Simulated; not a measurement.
# PrZn: from a guess to a relaxed structure, part 2 of 2

The task: take a trial cell of PrZn to zero force and stress.

DFT PBE, scalar-relativistic, plane waves, PAW; 4f electrons in the core of a trivalent norm-conserving potential. Earlier steps stand in the parts before.

### Step 4. Outcome

This closing draws on all 2 parts. Changes of volume or cell count from the first structure of part 1.

```
                              quantity                                                                       value
symmetry at the end (tolerance 0.05 Å)                                                 space group P-6m2 (No. 187)
                     conventional cell  a = 3.680 Å, b = 3.680 Å, c = 4.696 Å, α = 90.00°, β = 90.00°, γ = 120.00°
                                volume                                                               27.55 Å³/atom
              energy over the elements                                                               -0.04 eV/atom
                       gap on the mesh                                                                none (metal)
```

**Reading.** The space group P-6m2 (No. 187) is kept, and the volume per atom grows by 5.5 % from the first guess. The formation energy of this structure is too near zero to say whether it is bound against the elements. No finished test with a distortion of lower symmetry is shown, so the end may be a saddle point. The runs treat Pr without spin-orbit coupling. The lanthanide's 4f electrons sit in the core of its potential, so it is trivalent by construction and shows no f bands or moments.

Wall times with 2 atoms in the input, where recorded: PBE single point, 3.4 s; PBE cell relaxation, 6 min. They ran on one thread of Arm Neoverse V2. Launch command: `dft run input.yaml --threads 1 --pin off --max-ram 2560MiB --backend cpu --events-out ev --progress --plain --runs-dir out`. This isn't a like-for-like benchmark. The hosts were shared, and the program was a development build.
